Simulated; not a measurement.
# TlCoCl3: a trial structure relaxed, part 3 of 3

Where does TlCoCl3 go from the start given, structure listed in a database for this formula (P6_3/mmc, No. 194)?

DFT PBE, scalar-relativistic, plane waves, PAW. Earlier steps stand in the parts before.

**4. Variant: accuracy low, ecutwfc left out**

input.yaml

```yaml
crystal:
  lattice:
    - [7.0346774839, 0.0, 0.0]
    - [-3.5173387419, 6.0922094085, 0.0]
    - [0.0, 0.0, 5.8707556426]
  atoms:
    - { symbol: Tl, position: [0.3333333333, 0.6666666667, 0.25] }
    - { symbol: Tl, position: [0.6666666667, 0.3333333333, 0.75] }
    - { symbol: Co, position: [0.0, 0.0, 0.5], spin: 2.71 }
    - { symbol: Co, position: [0.0, 0.0, 0.0], spin: 2.71 }
    - { symbol: Cl, position: [0.8415597406, 0.6831194812, 0.25], spin: 0.14 }
    - { symbol: Cl, position: [0.8415597406, 0.1584402594, 0.25], spin: 0.14 }
    - { symbol: Cl, position: [0.6831194812, 0.8415597406, 0.75], spin: 0.14 }
    - { symbol: Cl, position: [0.1584402594, 0.3168805188, 0.75], spin: 0.14 }
    - { symbol: Cl, position: [0.3168805188, 0.1584402594, 0.25], spin: 0.14 }
    - { symbol: Cl, position: [0.1584402594, 0.8415597406, 0.75], spin: 0.14 }
kpoints:
  mp_grid: { grid: [6, 6, 6] }
hamiltonian:
  xc: pbe
scf:
  occupations: { method: gaussian, width: 0.1 }
output:
  forces: true
  eigenvalues: true
  stress: true
magnetization:
  spin_polarized: true
accuracy: low
```

On the command line:

```bash
dft run input.yaml --threads 1 --pin off --max-ram 2560MiB --backend cpu --events-out ev --progress --plain --runs-dir out
```

Log:

```text
Warning: RAYON_NUM_THREADS=1 ignored (pool sized by the plan → 1); use --threads N
Engine: dft, aarch64-unknown-linux-gnu
Pseudopotentials: kind: paw
Pseudopotential: Tl, paw, valence charge 13, recommended cutoff 420 eV (normal), Tl.paw
Pseudopotential: Co, paw, valence charge 17, recommended cutoff 420 eV (normal), Co.paw
Pseudopotential: Cl, paw, valence charge 7, recommended cutoff 420 eV (normal), Cl.paw
Functional definition: PBE
  parameter kappa = 0.804
  parameter beta = 0.06672455060314922
  exchange = pbe_x(kappa = kappa, mu = beta*pi^2/3)
  correlation = pbe_c(beta = beta)
Crystal: 10 atoms, lattice volume = 251.601 Å³
Basis set: ecut = 420 eV, 4945 PW (Γ), exchange–correlation on 96×96×80 points (8 copies of the dense FFT grid, shifted against one another)
Bands: 65, of which v1, the nominal top of the filled ones, is band 51 counted from 1 (50 counted from 0)
Symmetry: 24 space group operations
Space group: P63/mmc (ITA 194), of the structure as read, at distance tolerance 6.3e-5 Å
Magnetic group: BNS 194.263 (UNI 1493), of the structure as read, at distance tolerance 6.3e-5 Å
k-points: 28 of 216
Non-local potential: Tl, projectors of the file, l = 0: 2, l = 1: 2, l = 2: 2, l = 3: 1
Non-local potential: Co, projectors of the file, l = 0: 3, l = 1: 2, l = 2: 3, l = 3: 1
Non-local potential: Cl, projectors of the file, l = 0: 2, l = 1: 2, l = 2: 2
PAW form: soft (Blöchl's): semilocal exchange-correlation on the pseudo side does not see the compensation charge
PAW one-centre angular grid: Tl, 590 points (default); XC on 64 Gauss nodes
PAW one-centre angular grid: Co, 590 points (default); XC on 64 Gauss nodes
PAW one-centre angular grid: Cl, 110 points (default); XC on 64 Gauss nodes
Initial density: superposition of atomic densities (chi_scale 0.1, normalization cell, long waves kept (reshape's long-wave potential 0.04 eV rms))
Starting moments: Σ|m| = 6.26 μB on 8 of 10 sites
Initial wavefunctions: pseudopotential atomic-orbital guess
Functional: x = pbe(κ = 0.804, μ = 0.2195149727645171), c = pbe(β = 0.06672455060314922)
SCF iter   1: F=—  HF=-39626.082381 eV  |F-HF|=—  |Δ(HF+E_count)|=         —  Δρ=1.01e-1 (↑3.31e-2 ↓1.01e-1)  dr2=4.48e1  dr2_m=3.33e0  M=3.956 μB ∫|m|=3.969 μB  β_m=0.30  ethr=3.10e-3  ⟨swp⟩=9.2  Hψ=15282  notcnv=0  defer=1
Mixer restart at iter 1: flushing history
preconditioner: auto → Kerker (q_TF=auto, 2.347 Å⁻¹)  [metal: Δε(μ)=0.008 eV  Ē_g=10.759 eV  σ=0.100 eV  W_gap=0.05  n_scr=58 (ndim 8)  ℏωp=21.7 eV  f_vac=0.014  D(μ)=15.28/eV (n_scr^D=150)]
spin=Collinear: Kerker preconditioning applied to the charge; magnetization (m = ρ↑ − ρ↓) channel mixes plain (no charge-response kernel on spin).
SCF iter   2: F=—  HF=-39625.470327 eV  |F-HF|=—  |Δ(HF+E_count)|=         —  Δρ=2.37e-2 (↑1.64e-2 ↓2.37e-2)  dr2=7.43e0  dr2_m=1.09e-1  M=5.468 μB ∫|m|=5.494 μB  β_m=0.30  ethr=3.10e-3  ⟨swp⟩=3.0  Hψ=8025  notcnv=0  defer=262
Mixer restart at iter 2: flushing history
SCF iter   3: F=—  HF=-39625.026367 eV  |F-HF|=—  |Δ(HF+E_count)|=   4.44e-1  Δρ=1.68e-2 (↑1.21e-2 ↓1.68e-2)  dr2=3.35e0  dr2_m=1.01e-1  M=5.727 μB ∫|m|=5.766 μB  β_m=0.56  ethr=3.10e-3  ⟨swp⟩=2.2  Hψ=4690  notcnv=0  defer=262
SCF iter   4: F=—  HF=-39624.974658 eV  |F-HF|=—  |Δ(HF+E_count)|=   5.17e-2  Δρ=8.07e-3 (↑6.38e-3 ↓8.07e-3)  dr2=2.56e-1  dr2_m=8.84e-2  M=5.999 μB ∫|m|=6.085 μB  β_m=0.73  ethr=3.10e-3  ⟨swp⟩=3.0  Hψ=6900  notcnv=0  defer=266
SCF iter   5: F=—  HF=-39625.236424 eV  |F-HF|=—  |Δ(HF+E_count)|=   2.62e-1  Δρ=1.27e-2 (↑6.51e-3 ↓1.27e-2)  dr2=5.91e-1  dr2_m=2.63e-2  M=6.000 μB ∫|m|=6.111 μB  β_m=0.73  ethr=2.51e-4  ⟨swp⟩=2.5  Hψ=7481  notcnv=0  defer=268
SCF iter   6: F=—  HF=-39625.201277 eV  |F-HF|=—  |Δ(HF+E_count)|=   3.51e-2  Δρ=2.44e-3 (↑2.44e-3 ↓1.58e-3)  dr2=1.67e-2  dr2_m=6.09e-3  M=6.000 μB ∫|m|=6.104 μB  β_m=0.77  ethr=2.51e-4  ⟨swp⟩=2.1  Hψ=7172  notcnv=0  defer=266
SCF iter   7: F=—  HF=-39625.200817 eV  |F-HF|=—  |Δ(HF+E_count)|=   4.60e-4  Δρ=1.46e-3 (↑1.02e-3 ↓1.46e-3)  dr2=9.05e-3  dr2_m=2.20e-4  M=6.000 μB ∫|m|=6.104 μB  β_m=0.89  ethr=1.63e-5  ⟨swp⟩=2.0  Hψ=5728  notcnv=0  defer=264
SCF iter   8: F=—  HF=-39625.205075 eV  |F-HF|=—  |Δ(HF+E_count)|=   4.26e-3  Δρ=4.62e-4 (↑1.87e-4 ↓4.62e-4)  dr2=1.28e-3  dr2_m=1.12e-4  M=6.000 μB ∫|m|=6.106 μB  β_m=0.94  ethr=8.87e-6  ⟨swp⟩=2.0  Hψ=6664  notcnv=0  defer=264
SCF iter   9: F=—  HF=-39625.205489 eV  |F-HF|=—  |Δ(HF+E_count)|=   4.14e-4  Δρ=1.73e-4 (↑1.73e-4 ↓1.51e-4)  dr2=8.00e-5  dr2_m=4.92e-5  M=6.000 μB ∫|m|=6.106 μB  β_m=0.97  ethr=1.25e-6  ⟨swp⟩=2.0  Hψ=5197  notcnv=0  defer=264
SCF iter  10: F=—  HF=-39625.205569 eV  |F-HF|=—  |Δ(HF+E_count)|=   8.06e-5  Δρ=3.33e-5 (↑1.87e-5 ↓3.33e-5)  dr2=1.09e-5  dr2_m=3.42e-7  M=6.000 μB ∫|m|=6.105 μB  β_m=0.99  ethr=7.84e-8  ⟨swp⟩=2.0  Hψ=5173  notcnv=0  defer=266
SCF iter  11: F=—  HF=-39625.205573 eV  |F-HF|=—  |Δ(HF+E_count)|=   3.27e-6  Δρ=1.15e-5 (↑1.15e-5 ↓8.02e-6)  dr2=1.61e-6  dr2_m=4.07e-8  M=6.000 μB ∫|m|=6.105 μB  β_m=0.99  ethr=1.07e-8  ⟨swp⟩=2.1  Hψ=5141  notcnv=0  defer=267
SCF iter  12: F=—  HF=-39625.205573 eV  |F-HF|=—  |Δ(HF+E_count)|=   4.67e-7  Δρ=4.61e-6 (↑2.08e-6 ↓4.61e-6)  dr2=1.30e-7  dr2_m=7.78e-9  M=6.000 μB ∫|m|=6.105 μB  β_m=1.00  ethr=1.58e-9  ⟨swp⟩=2.3  Hψ=5632  notcnv=0  defer=267
SCF iter  13: F=-39625.205573 eV  HF=-39625.205573 eV  |F-HF|=1.41e-8  |Δ(HF+E_count)|=   5.18e-8  Δρ=3.29e-6 (↑6.62e-7 ↓3.29e-6)  dr2=3.44e-8  dr2_m=6.23e-9  M=6.000 μB ∫|m|=6.105 μB  ethr=9.80e-11  ⟨swp⟩=11.4  Hψ=15474  notcnv=0
SCF 1 converged in 13 iterations: F = -39625.205573 eV  dr2 = 3.44e-8
Symmetry: 8 space group operations
k-points: 52 of 216
Initial density: read from a saved state, or passed on in memory by an earlier SCF of this step, an earlier step, the calling program or the single point that the run made first
Starting moments: Σ|m| = 6.26 μB on 8 of 10 sites; this step starts from the density that it was given
Initial wavefunctions: those read from a saved state, or passed on in memory by an earlier step or the calling program
iter 1 solved again at ethr=3.38e-11 eV; its pass at ethr=9.80e-7 eV (dr2=3.45e-8 eV) is discarded
SCF iter   1: F=—  HF=-39625.205573 eV  |F-HF|=—  |Δ(HF+E_count)|=         —  Δρ=3.29e-6 (↑6.62e-7 ↓3.29e-6)  dr2=3.45e-8  dr2_m=6.23e-9  M=6.000 μB ∫|m|=6.105 μB  ethr=3.38e-11  ⟨swp⟩=1.0  Hψ=30220  notcnv=0
preconditioner: auto → Kerker (q_TF=auto, 2.347 Å⁻¹)  [metal: Δε(μ)=0.011 eV  Ē_g=10.777 eV  σ=0.100 eV  W_gap=0.06  n_scr=58 (ndim 8)  ℏωp=21.7 eV  f_vac=0.039  D(μ)=8.67/eV (n_scr^D=70)]
spin=Collinear: Kerker preconditioning applied to the charge; magnetization (m = ρ↑ − ρ↓) channel mixes plain (no charge-response kernel on spin).
SCF iter   2: F=—  HF=-39625.205573 eV  |F-HF|=—  |Δ(HF+E_count)|=   1.02e-7  Δρ=1.06e-5 (↑4.99e-6 ↓1.06e-5)  dr2=6.38e-7  dr2_m=1.98e-8  M=6.000 μB ∫|m|=6.105 μB  β_m=0.30  ethr=3.38e-11  ⟨swp⟩=1.0  Hψ=23778  notcnv=0
SCF iter   3: F=-39625.205573 eV  HF=-39625.205573 eV  |F-HF|=4.83e-8  |Δ(HF+E_count)|=   8.24e-8  Δρ=1.11e-6 (↑1.10e-6 ↓1.11e-6)  dr2=5.11e-8  dr2_m=2.62e-10  M=6.000 μB ∫|m|=6.105 μB  ethr=3.38e-11  ⟨swp⟩=1.0  Hψ=18855  notcnv=0
SCF 2 converged in 3 iterations: F = -39625.205573 eV  dr2 = 5.11e-8
SCF converged after 13 iterations
Magnetization: 6.0000 μB (54.0000 up, 48.0000 down)
Absolute magnetization: 6.1052 μB (∫|ρ↑−ρ↓|, with the PAW one-centre terms)
Spin contamination: 0.0172 ħ² per cell (⟨S²⟩ above its minimum at these occupations)
Per-site moments (μB) at R_I (Å): [(0.012356607804078164, 1.4514912396987731), (0.012356607804078337, 1.4514912396987734), (2.4610052950503802, 1.0003401886593886), (2.4610052950503785, 1.0003401886593886), (0.12812645805954753, 1.0003401886593892), (0.1281264580595474, 1.0003401886593886), (0.12812645805954725, 1.000340188659389), (0.12812645805954756, 1.0003401886593888), (0.12812645805954734, 1.000340188659389), (0.12812645805954714, 1.0003401886593888)]
Free energy (F): -39625.205573 eV
Harris-Foulkes:  -39625.205573 eV  (|F-HF|=1.41e-8)
Internal energy: -39625.162214 eV  (E = F + TS)
E sigma→0 (E₀):  -39625.183893 eV
Entropy (-TS):   -0.043360 eV (-4.336 meV/atom)
Fermi energy:    5.261568 eV
--- Per-component energies (eV) ---
  E_band       = -1093.360966
  E_kinetic    = 2514.029599
  E_local      = -14139.903386  (includes V_loc(G=0)·N_el)
  E_nonlocal   = 1736.475924
  E_hartree    = 5857.601187
  E_xc         = -1413.939122
  E_vxc        = -1414.550303  (∫ρ·V_xc dr)
  E_paw        = -27316.352077  (= ΣΔE_a)
  E_vpaw       = -1504.594964  (= ΣTr[D̂ρ^β])
  E_aug_tail   = 0.000793  (compensation charges beyond the density's cutoff)
  E_ewald      = -6863.075132
  E_smearing   = -0.043360  (= −TS)
  E_closure    = -0.000000  (closes the sum)
  Σ components = -39625.205573   (vs F -39625.205573, Δ=0.00e0)
--- Forces (eV/Å), atoms counted from 1 ---
  atom   1  Tl     0.00000000    -0.00000000     0.00000000
  atom   2  Tl    -0.00000000     0.00000000     0.00000000
  atom   3  Co     0.00000000     0.00000000     0.00000000
  atom   4  Co     0.00000000     0.00000000    -0.00000000
  atom   5  Cl    -0.00000000    -0.00155146     0.00000000
  atom   6  Cl    -0.00134361     0.00077573     0.00000000
  atom   7  Cl    -0.00134361    -0.00077573     0.00000000
  atom   8  Cl     0.00000000     0.00155146     0.00000000
  atom   9  Cl     0.00134361     0.00077573     0.00000000
  atom  10  Cl     0.00134361    -0.00077573     0.00000000
  max |Σ_I F_I| component: 1.52e-18 eV/Å
--- Stress (GPa, compression-positive) ---
        0.015096      -0.000000       0.000000
        0.000000       0.015096       0.000000
        0.000000       0.000000       0.009494
  P = ⅓ Tr σ = 0.0132 GPa (0.132 kbar)
--- Band table (eV; the first three rows and the last of 56) ---
  k-point 0 ↑: bands = ["-91.1877", "-91.1859", "-54.6816", "-54.6559", "-54.3616", "-54.3616", "-54.3592", "-54.3592", "-10.3173", "-9.6185", "-9.5616", "-9.5616", "-9.3646", "-9.3646", "-5.4593", "-5.4593", "-5.4528", "-5.4460", "-5.4460", "-5.4438", "-5.4252", "-5.4252", "-5.4124", "-5.4124", "-0.9028", "-0.1273", "0.1408", "0.5179", "0.5179", "0.9818", "1.1678", "1.1678", "1.2750", "1.5226", "1.5226", "1.5506", "1.5506", "1.6230", "1.6230", "2.3826", "2.9025", "3.0202", "3.0202", "3.0270", "3.2285", "3.2285", "3.3283", "3.5830", "3.6057", "3.6057", "4.3947", "4.3947", "4.9394", "4.9394", "7.8923", "9.2656", "9.6898", "9.6898", "10.0394", "10.0394", "10.2978", "11.3164", "11.9745", "12.9277", "12.9277"]
  k-point 1 ↑: bands = ["-91.1876", "-91.1860", "-54.6799", "-54.6576", "-54.3614", "-54.3614", "-54.3594", "-54.3594", "-10.2746", "-9.6701", "-9.5486", "-9.5486", "-9.3780", "-9.3780", "-5.4569", "-5.4569", "-5.4519", "-5.4452", "-5.4452", "-5.4447", "-5.4245", "-5.4245", "-5.4135", "-5.4135", "-0.8117", "-0.2476", "0.4272", "0.5568", "0.5568", "0.8326", "1.0836", "1.0836", "1.1420", "1.1685", "1.1685", "1.5162", "1.5162", "2.0278", "2.0278", "2.2172", "2.9434", "3.0859", "3.0859", "3.2369", "3.2964", "3.2984", "3.2984", "3.5319", "3.6042", "3.6042", "4.3922", "4.3922", "4.8927", "4.8927", "8.1982", "8.6612", "9.6492", "9.6492", "10.1055", "10.1055", "10.8176", "11.0628", "11.9999", "11.9999", "12.3533"]
  k-point 2 ↑: bands = ["-91.1873", "-91.1864", "-54.6752", "-54.6623", "-54.3610", "-54.3610", "-54.3598", "-54.3598", "-10.1553", "-9.8070", "-9.5130", "-9.5130", "-9.4145", "-9.4145", "-5.4513", "-5.4513", "-5.4500", "-5.4465", "-5.4443", "-5.4443", "-5.4227", "-5.4227", "-5.4163", "-5.4163", "-0.5547", "-0.2504", "0.4472", "0.4820", "0.6553", "0.6553", "0.9114", "0.9114", "0.9945", "0.9945", "1.2807", "1.2822", "1.2822", "2.0405", "2.5483", "2.5483", "3.0580", "3.1657", "3.1657", "3.2341", "3.3524", "3.3968", "3.4010", "3.4010", "3.5847", "3.5847", "4.4360", "4.4360", "4.7606", "4.7606", "8.2850", "8.7131", "9.6261", "9.6261", "10.0589", "10.0589", "10.4152", "11.7223", "11.7223", "11.7242", "12.7799"]
  k-point 27 ↓: bands = ["-88.2386", "-88.2386", "-51.6864", "-51.6864", "-51.5280", "-51.5280", "-51.5280", "-51.5280", "-9.7209", "-9.7209", "-9.4020", "-9.4020", "-9.2916", "-9.2916", "-5.4492", "-5.4492", "-5.4469", "-5.4469", "-5.4405", "-5.4405", "-5.4316", "-5.4316", "-5.4234", "-5.4234", "-0.2560", "-0.2560", "0.4543", "0.4543", "1.1884", "1.1884", "1.6223", "1.6223", "1.8255", "1.8255", "2.1131", "2.1131", "2.4407", "2.4407", "2.8937", "2.8937", "3.0884", "3.0884", "3.1045", "3.1045", "5.1730", "5.1730", "5.1909", "5.1909", "5.4572", "5.4572", "6.5246", "6.5246", "6.8704", "6.8704", "8.7889", "8.7889", "8.8022", "8.8022", "9.2928", "9.2928", "11.6008", "11.6008", "13.0352", "13.0352", "14.0164"]
```

Wall time 2.5 min (1 thread of Arm Neoverse V2, shared host); peak memory 1.2 GiB.

```
    run     ending  energy change  pressure (GPa)  gap (eV)  abs. moment (μB)  force (eV/Å)  cycles     time
 step 3  converged              0             0.0      0.00              6.11          0.00       -  6.8 min
variant  converged   0.0 meV/atom             0.0      0.00              6.11          0.00      13  2.5 min
```

The changed input (accuracy level) leaves the energy the same to the digits printed.

**5. Results**

This closing draws on all 3 parts. Changes of volume or cell count from the first structure of part 1.

Formation energies count from the elements, computed with the same settings in runs not shown here.

```
                          quantity                                                                       value
                              cell  a = 7.035 Å, b = 7.035 Å, c = 5.871 Å, α = 90.00°, β = 90.00°, γ = 120.00°
                       space group                                                          P6_3/mmc (No. 194)
                            volume                                                               25.16 Å³/atom
                   gap on the mesh                                                                none (metal)
formation energy from the elements                                                              -0.791 eV/atom
                    largest moment                                                                     2.46 μB
```

What this shows: The space group stayed P6_3/mmc, and from the first guess the volume went from 24.36 to 25.16 Å³/atom. With -0.79 eV/atom it lies under the elements, which doesn't yet make it stable against other compounds of them. The runs treat Tl without spin-orbit coupling.

No U or exact exchange acts on the open 3d shell; in such an oxide or halide a metallic result can be the functional's failure.
